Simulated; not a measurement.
# MgS: response to strain

Aim: deform MgS (equal xx and yy strain of -1 %) and compute stress, forces and field gradients with LAPW, PAW and all-electron datasets made for the crystal.

Computed with an electronic-structure code (DFT PBE, scalar-relativistic, unless a step's input says otherwise).

## Step 1: The system as given

It takes space group Fm-3m (No. 225, cubic). Conventional cell: a = 5.203 Å, b = 5.203 Å, c = 5.203 Å, α = 90.00°, β = 90.00°, γ = 90.00°. Around Mg (site symmetry m-3m) lie 6 S at 2.60 Å. S (site symmetry m-3m) is surrounded by 6 Mg at 2.60 Å.

Coordinates:

```cif
data_structure
_symmetry_space_group_name_H-M 'P 1'
_symmetry_Int_Tables_number 1
_cell_length_a 3.6793
_cell_length_b 3.6793
_cell_length_c 3.6793
_cell_angle_alpha 60.000
_cell_angle_beta 60.000
_cell_angle_gamma 60.000
_cell_volume 35.22
loop_
_atom_site_label
_atom_site_type_symbol
_atom_site_fract_x
_atom_site_fract_y
_atom_site_fract_z
_atom_site_occupancy
Mg1 Mg 0.00000 0.00000 0.00000 1
S1 S 0.50000 0.50000 0.50000 1
```

Atoms are numbered in the order of the input: Mg1, S2.

## Step 2: The deformed structure

Space group Fm-3m before, I4/mmm after.

## Step 3: LAPW, all electrons

The input, input.yaml:

```yaml
crystal:
  lattice:
    - [0.0, 2.5756335, 2.60165]
    - [2.5756335, 0.0, 2.60165]
    - [2.5756335, 2.5756335, 0.0]
  atoms:
    - { symbol: Mg, position: [0.0, 0.0, 0.0] }
    - { symbol: S, position: [0.5, 0.5, 0.5] }
kpoints:
  mp_grid: { grid: [8, 8, 8] }
  band_path:
    path:
      - [0.0, 0.0, 0.0]
      - [0.0, 0.5, 0.5]
      - [0.25, 0.75, 0.5]
      - [0.0, 0.5, 0.0]
      - [0.0, 0.0, 0.0]
      - [0.5, 0.5, 0.0]
      - [0.3725125, 0.6274875, 0.0]
      - [-0.3725125, 0.3725125, 0.0]
      - [0.0, 0.0, 0.0]
    npoints: 5
scf:
  occupations: { method: fermi_dirac, width: 0.01 }
hamiltonian:
  xc: pbe
  pseudopotentials: { kind: all_electron, lapw: { basis_error: 0.00025 } }
output:
  forces: true
  stress: true
  eigenvalues: true
```

The run is started by

```console
$ dft run input.yaml --threads 1 --pin off --max-ram 3072MiB --backend cpu --events-out ev --progress --plain --runs-dir out
```

Standard output, shortened:

```text
LAPW: plane waves up to 7.622 Å⁻¹, error target 2.5e-4 eV per atom; small_component_spin mean_spin; Mg in spheres of 1.315 Å, 10 of its electrons in bands, Dirac shells []; S in spheres of 1.261 Å, 14 of its electrons in bands, Dirac shells []
[...]
Pseudopotentials: kind: all_electron
Pseudopotential: Mg, LAPW, valence charge 10, Koelling and Harmon's equation, gaussian nucleus
Pseudopotential: S, LAPW, valence charge 14, Koelling and Harmon's equation, gaussian nucleus
Functional definition: PBE
[...]
Crystal: 2 atoms, lattice volume = 34.518 Å³
Basis set: ecut = 221.31341140847337 eV, 259 PW (Γ), exchange–correlation at level 2
Bands: 16, of which v1, the nominal top of the filled ones, is band 12 counted from 1 (11 counted from 0)
Symmetry: 16 space group operations
Space group: I4/mmm (ITA 139), of the structure as read, at distance tolerance 3.3e-5 Å
k-points: 59 of 512
[...]
SCF iter   1: F=—  HF=-16317.322140 eV  |F-HF|=—  |Δ(HF+E_count)|=         —  Δρ=4.07e-2  dr2=9.78e-1  ethr=4.07e-3  ⟨swp⟩=2.0  Hψ=6626  notcnv=0
[...]
the basis was enlarged: its passes take 616.8 KiB over the memory plan, 1 of 1 planned eigensolver slots
[...]
SCF iter   7: F=-16316.932834 eV  HF=-16316.932834 eV  |F-HF|=6.38e-10  |Δ(HF+E_count)|=   2.14e-8  Δρ=1.12e-6  dr2=2.60e-10  ethr=9.81e-11  ⟨swp⟩=3.0  Hψ=2730  notcnv=0
[...]
NSCF: frozen V_eff on 41 k-points
SCF converged after 7 iterations
Free energy (F): -16316.932834 eV
[...]
E sigma→0 (E₀):  -16316.932834 eV
Fermi energy:    8.361000 eV
[...]
--- Forces (eV/Å), atoms counted from 1 ---
  atom   1  Mg    -0.00000000    -0.00000000    -0.00000000
  atom   2  S      0.00000000     0.00000000     0.00000000
[...]
--- Stress (GPa, compression-positive) ---
        3.205135       0.000000       0.000000
        0.000000       3.205135      -0.000000
        0.000000      -0.000000       2.030410
  P = ⅓ Tr σ = 2.8136 GPa (28.136 kbar)
--- Band table (eV; the first three rows and the last of 59) ---
  k-point 0: bands = ["-196.8352", "-141.5984", "-141.5982", "-141.5982", "-67.7328", "-34.4878", "-34.4851", "-34.4851", "-5.8365", "6.9297", "6.9297", "6.9725", "10.8225", "14.7810", "14.8863", "14.8863"]
[...]
```

It took 11 s on 1 thread of Arm Neoverse V1, shared host; peak memory 0.3 GiB.

Read from it: pressure 2.81 GPa; gap 2.78 eV, indirect from Γ to X.

## Step 4: Frozen-core PAW

The input, input.yaml:

```yaml
crystal:
  lattice:
    - [0.0, 2.5756335, 2.60165]
    - [2.5756335, 0.0, 2.60165]
    - [2.5756335, 2.5756335, 0.0]
  atoms:
    - { symbol: Mg, position: [0.0, 0.0, 0.0] }
    - { symbol: S, position: [0.5, 0.5, 0.5] }
kpoints:
  mp_grid: { grid: [8, 8, 8] }
scf:
  occupations: { method: fermi_dirac, width: 0.01 }
hamiltonian:
  xc: pbe
  pseudopotentials: { kind: paw }
output:
  forces: true
  stress: true
  eigenvalues: true
  efg: { contact_densities: true }
```

The run is started by

```console
$ dft run input.yaml --threads 1 --pin off --max-ram 3072MiB --backend cpu --events-out ev --progress --plain --runs-dir out
```

Standard output, shortened:

```text
[...]
Pseudopotentials: kind: paw
Pseudopotential: Mg, paw, valence charge 10, recommended cutoff 420 eV (normal)
Pseudopotential: S, paw, valence charge 6, recommended cutoff 420 eV (normal)
[... 1 set-up line as earlier in the session ...]
[...]
Crystal: 2 atoms, lattice volume = 34.518 Å³
Basis set: ecut = 420 eV, 661 PW (Γ), exchange–correlation on 50×50×50 points (8 copies of the dense FFT grid, shifted against one another)
Bands: 12, of which v1, the nominal top of the filled ones, is band 8 counted from 1 (7 counted from 0)
[... 2 set-up lines as earlier in the session ...]
k-points: 59 of 512
[...]
SCF iter   1: F=—  HF=-2828.737486 eV  |F-HF|=—  |Δ(HF+E_count)|=         —  Δρ=4.48e-4  dr2=4.49e-5  ethr=1.77e-3  ⟨swp⟩=7.5  Hψ=4528  notcnv=0
[...]
Fermi energy:    8.042213 eV
[...]
--- Forces (eV/Å), atoms counted from 1 ---
  atom   1  Mg    -0.00000000    -0.00000000     0.00000000
  atom   2  S      0.00000000    -0.00000000     0.00000000
[...]
--- Stress (GPa, compression-positive) ---
        3.216678       0.000000       0.000000
        0.000000       3.216678       0.000000
        0.000000       0.000000       2.047527
  P = ⅓ Tr σ = 2.8270 GPa (28.270 kbar)
--- PAW observables at the nuclei: V_zz in 10²¹ V/m², potentials from the cell's mean, atoms counted from 1 ---
  atom   1  Mg V_zz =    +0.171393   η = 0.0000   by run symmetry: allowed
            electrostatic potential = -1101.282635 V   contact ρ = 7796.685295 e/Å³
  atom   2  S  V_zz =    +0.073888   η = 0.0000   by run symmetry: allowed
            electrostatic potential = -1633.709892 V   contact ρ = 19763.708912 e/Å³
--- Band table (eV; the first three rows and the last of 59) ---
  k-point 0: bands = ["-68.0520", "-34.8055", "-34.8027", "-34.8027", "-6.1581", "6.6094", "6.6094", "6.6522", "10.5061", "14.4576", "14.5625", "14.5625"]
[...]
```

It took 2.7 s on 1 thread of Arm Neoverse V1, shared host; peak memory 0.3 GiB.

Read from it: pressure 2.83 GPa; gap on the k mesh 2.79 eV; Vzz Mg1 0.17 (η = 0.00), S2 0.07 (η = 0.00) (10²¹ V/m²).

## Step 5: All-electron PAW on datasets made for the crystal

input.yaml: that of step 4 with these lines changed.

```diff
@@ -14,3 +14,3 @@
   xc: pbe
-  pseudopotentials: { kind: paw }
+  pseudopotentials: { kind: all_electron, datasets: crystal }
 output:
```

The run is started by

```console
$ dft run input.yaml --threads 1 --pin off --max-ram 3072MiB --backend cpu --events-out ev --progress --plain --runs-dir out
```

Standard output, shortened:

```text
[...]
[... 1 set-up line as earlier in the session ...]
Pseudopotential: Mg, paw, valence charge 10, recommended cutoff 200 eV (normal), Koelling and Harmon's equation, gaussian nucleus
Pseudopotential: S, paw, valence charge 6, recommended cutoff 200 eV (normal), Koelling and Harmon's equation, gaussian nucleus
[... 1 set-up line as earlier in the session ...]
[...]
Crystal: 2 atoms, lattice volume = 34.518 Å³
Basis set: ecut = 200 eV, 231 PW (Γ), exchange–correlation on 36×36×36 points (8 copies of the dense FFT grid, shifted against one another)
Bands: 8, of which v1, the nominal top of the filled ones, is band 4 counted from 1 (3 counted from 0)
[... 2 set-up lines as earlier in the session ...]
k-points: 59 of 512
[...]
--- Forces (eV/Å), atoms counted from 1 ---
  atom   1  Mg    -0.00000000     0.00000000     0.00000000
  atom   2  S      0.00000000     0.00000000     0.00000000
[...]
--- Stress (GPa, compression-positive) ---
        3.204500       0.000000       0.000000
        0.000000       3.204500       0.000000
        0.000000       0.000000       2.031061
  P = ⅓ Tr σ = 2.8134 GPa (28.134 kbar)
  It holds what live shells' own plane waves past their cutoff add
--- PAW observables at the nuclei: V_zz in 10²¹ V/m², potentials from the cell's mean, atoms counted from 1 ---
  atom   1  Mg V_zz =    +0.177176   η = 0.0000   by run symmetry: allowed
            electrostatic potential = -1101.276368 V   contact ρ = 7801.070855 e/Å³
  atom   2  S  V_zz =    +0.072989   η = 0.0000   by run symmetry: allowed
            electrostatic potential = -1633.498125 V   contact ρ = 19781.808453 e/Å³
--- Band table (eV; the first three rows and the last of 59) ---
  k-point 0: bands = ["-5.8366", "6.9296", "6.9296", "6.9724", "10.8224", "14.7810"]
[...]
```

Run time: 5.1 s. Hardware: 1 thread of Arm Neoverse V1, shared host; peak memory 0.38 GiB.

This run gives: pressure 2.81 GPa; gap on the k mesh 2.78 eV; Vzz Mg1 0.18 (η = 0.00), S2 0.07 (η = 0.00) (10²¹ V/m²).

## Step 6: Stress and forces compared

Stress (GPa, compression positive):

| method | xx | yy | zz | yz | xz | xy |
| --- | --- | --- | --- | --- | --- | --- |
| LAPW | 3.21 | 3.21 | 2.03 | 0.00 | 0.00 | 0.00 |
| PAW | 3.22 | 3.22 | 2.05 | 0.00 | 0.00 | 0.00 |
| crystal datasets | 3.20 | 3.20 | 2.03 | 0.00 | 0.00 | 0.00 |

```
          method  pressure (GPa)  gap on the k mesh (eV)  Vzz Mg1 (10²¹ V/m²)  Vzz S2 (10²¹ V/m²)  SCF cycles, all passes
            LAPW            2.81                    2.78                    –                   –                       7
             PAW            2.83                    2.79                 0.17                0.07                       7
crystal datasets            2.81                    2.78                 0.18                0.07                       7
```

## Step 7: Summary of results

| quantity | value |
| --- | --- |
| pressure | LAPW 2.81, PAW 2.83, crystal datasets 2.81 GPa |
| largest shear or deviatoric stress (LAPW) | 0.78 GPa |

**Reading.** The largest part of the stress beyond the pressure is 0.78 GPa in size, in the zz component; the atoms are carried along and not relaxed. No run of the undeformed cell stands beside it, so the pressure holds what the given cell had before the change. PAW: stress within 0.02 GPa of LAPW. Crystal datasets: stress within 0.01 GPa of LAPW.
